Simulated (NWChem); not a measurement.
# PBE0/pcseg-2 run of AsH3 (arsine)

What is the electronic atomisation energy of AsH3 (arsine) at PBE0/pcseg-2? 

The results are computed with NWChem 7.3.0.

**Measured values to compare with.**

From NIST CCCBDB, for the gas: dipole moment 0.2 D.

The runs below are set against these values where they give the same quantity.

## (1) The molecule

The species is AsH3 (4 atoms), meant as a singlet with charge 0. As SMILES, `[AsH3]`. Geometry: relaxed at PBE0-D4/def2-TZVP.

Bond lengths: As1–H2 1.522 Å, As1–H3 1.522 Å, As1–H4 1.522 Å. Angles: H2–As1–H3 92.0°, H2–As1–H4 92.0°, H3–As1–H4 92.0°.

## (2) A single-point energy at PBE0/pcseg-2

Input file test.nw:

```
start test
title "AsH3"
memory total 2200 mb

geometry units atomic noautosym nocenter noautoz
 As  -0.40780290   0.92143046  -0.65384524
 H    0.66121517   1.19109438   2.00197586
 H   -2.01822750  -1.33320178   0.11546227
 H    1.76481523  -0.77951203  -1.46359288
end

basis spherical bse
 * library pcseg-2
end

dft
 xc pbe0
 grid fine
 convergence energy 1e-08
 iterations 100
 mulliken
 noprint "final vectors analysis"
end

task dft
```

Command:

```bash
$ nwchem test.nw > test.out
```

The program printed:

```text
[...]
          Wavefunction type:  closed shell.
          No. of atoms     :     4
          No. of electrons :    36
[...]
          Charge           :     0
          Spin multiplicity:     1
[...]
          AO basis - number of functions:    85
[...]
              XC Information
              --------------
                         PBE0 Method XC Functional
                     Hartree-Fock (Exact) Exchange  0.250
          PerdewBurkeErnzerhof Exchange Functional  0.750
            Perdew 1991 LDA Correlation Functional  1.000 local
           PerdewBurkeErnz. Correlation Functional  1.000 non-local
[...]
 d= 0,ls=0.0,diis     1  -2237.4121415993 -2.27D+03  2.81D-03  2.99D-01     2.7
[...]
 d= 0,ls=0.0,diis     8  -2237.4258094785 -4.61D-10  2.86D-08  3.54D-12    13.4
         Total DFT energy =    -2237.425809478515
      One electron energy =    -3187.466905104943
           Coulomb energy =      998.803024261872
    Exchange-Corr. energy =      -83.915106547563
 Nuclear repulsion energy =       35.153177912120
[...]
      Total Density - Mulliken Population Analysis
     ---------------------------------------------
    Atom       Charge   Shell Charges
 -----------   ------   -------------------------------------------------------
    1 As  33    33.03   2.00  2.00  1.18  0.77  0.86  0.90  6.00  5.91  0.76  1.91  0.61  9.63  0.41  0.07  0.01
    2 H    1     0.99   0.38  0.50  0.09  0.00  0.02  0.00
    3 H    1     0.99   0.38  0.50  0.09  0.00  0.02  0.00
    4 H    1     0.99   0.38  0.50  0.09  0.00  0.02  0.00
[...]
```

Wall time 14 s (1 thread of Intel Xeon 6975P-C (Granite Rapids), shared host); peak memory 0.12 GiB.

## (3) The As atom at the same level

Input file test.xyz:

```xyz
1

As     0.000000     0.000000     0.000000
```

Input file test.nw:

```
start test
memory 2200 mb

geometry noautosym nocenter noautoz
  load test.xyz
end

basis spherical bse
  * library pcseg-2
end

dft
  xc pbe0
  mult 4
  grid fine
  convergence energy 1e-08
  maxiter 100
  mulliken
  print low
end

task dft energy
```

Command:

```bash
$ nwchem test.nw > test.out
```

The program printed:

```text
[...]
 d= 0,ls=0.0,diis     1  -2235.5580575081 -2.24D+03  8.36D-03  8.26D-02     1.4
[...]
 d= 0,ls=0.0,diis     7  -2235.5798217024 -3.41D-11  2.44D-08  2.95D-13     6.2
[...]
         Total DFT energy =    -2235.579821702354
      One electron energy =    -3114.981297083095
           Coulomb energy =      962.219319873699
    Exchange-Corr. energy =      -82.817844492958
 Nuclear repulsion energy =        0.000000000000
[...]
      Total Density - Mulliken Population Analysis
     ---------------------------------------------
    Atom       Charge   Shell Charges
 -----------   ------   -------------------------------------------------------
    1 As  33    33.00   2.00  2.00  1.19  0.76  0.96  1.10  6.00  5.91  0.63  1.75  0.72  9.64  0.36  0.00  0.00
     --------------------------------------------
      Spin Density - Mulliken Population Analysis
     --------------------------------------------
    Atom       Charge   Shell Charges
 -----------   ------   -------------------------------------------------------
    1 As  33     3.00  -0.00 -0.00 -0.00 -0.00 -0.01  0.02  0.00  0.02  0.51  1.75  0.72 -0.02  0.02  0.00  0.00
[...]
      <S2> =      3.7505 (Exact =     3.7500)
[...]
```

Wall time 6.9 s (1 thread of Intel Xeon 6975P-C (Granite Rapids), shared host); peak memory 0.12 GiB.

## (4) The H atom

Input file a.nw:

```
start a
title "H"
memory stack 880 mb heap 220 mb global 1100 mb

geometry noautosym nocenter noautoz
  H     0.000000    0.000000    0.000000
end

basis spherical bse
  * library pcseg-2
end

dft
  xc pbe0
  mult 2
  grid fine
  convergence energy 1e-08
  iterations 100
  mulliken
  noprint "final vectors analysis"
end

task dft
```

Command:

```bash
$ nwchem a.nw > a.out
```

The program printed:

```text
[...]
          Wavefunction type:  spin polarized.
          No. of atoms     :     1
          No. of electrons :     1
[...]
          Charge           :     0
          Spin multiplicity:     2
[...]
          AO basis - number of functions:    14
[...]
              XC Information
              --------------
                         PBE0 Method XC Functional
                     Hartree-Fock (Exact) Exchange  0.250
          PerdewBurkeErnzerhof Exchange Functional  0.750
            Perdew 1991 LDA Correlation Functional  1.000 local
           PerdewBurkeErnz. Correlation Functional  1.000 non-local
[...]
 d= 0,ls=0.0,diis     1     -0.5009694030 -5.01D-01  3.42D-03  4.18D-04     0.0
[...]
 d= 0,ls=0.0,diis     4     -0.5012292392 -6.85D-10  1.93D-08  7.59D-14     0.1
[...]
         Total DFT energy =       -0.501229239228
      One electron energy =       -0.499600367664
           Coulomb energy =        0.308378355764
    Exchange-Corr. energy =       -0.310007227329
 Nuclear repulsion energy =        0.000000000000
[...]
      Total Density - Mulliken Population Analysis
     ---------------------------------------------
    Atom       Charge   Shell Charges
 -----------   ------   -------------------------------------------------------
    1 H    1     1.00   0.29  0.50  0.21 -0.00  0.00  0.00
     --------------------------------------------
      Spin Density - Mulliken Population Analysis
     --------------------------------------------
    Atom       Charge   Shell Charges
 -----------   ------   -------------------------------------------------------
    1 H    1     1.00   0.29  0.50  0.21 -0.00  0.00  0.00
[...]
      <S2> =      0.7500 (Exact =     0.7500)
[...]
```

It took 0.64 s on 1 thread of Intel Xeon 6975P-C (Granite Rapids), shared host; peak memory 0.1 GiB.

## (5) Summary of results

Level: PBE0/pcseg-2.

| quantity | value |
| --- | --- |
| molecule: total energy | -2237.42581 Eh |
| molecule: dipole moment | 0.37 D |
| As atom: total energy | -2235.57982 Eh |
| As atom: ⟨S²⟩ | 3.751 |
| H atom: total energy | -0.50123 Eh |
| H atom: ⟨S²⟩ | 0.750 |
| electronic atomisation energy | 9.314 eV |

In words: Taking the molecule apart into free atoms costs 9.31 eV (215 kcal/mol), before zero-point energy and without spin-orbit coupling. At PBE0/pcseg-2: Experiment gives 0.20 D for the dipole moment (NIST CCCBDB), so the computed value is 0.17 D (83 %) too high.
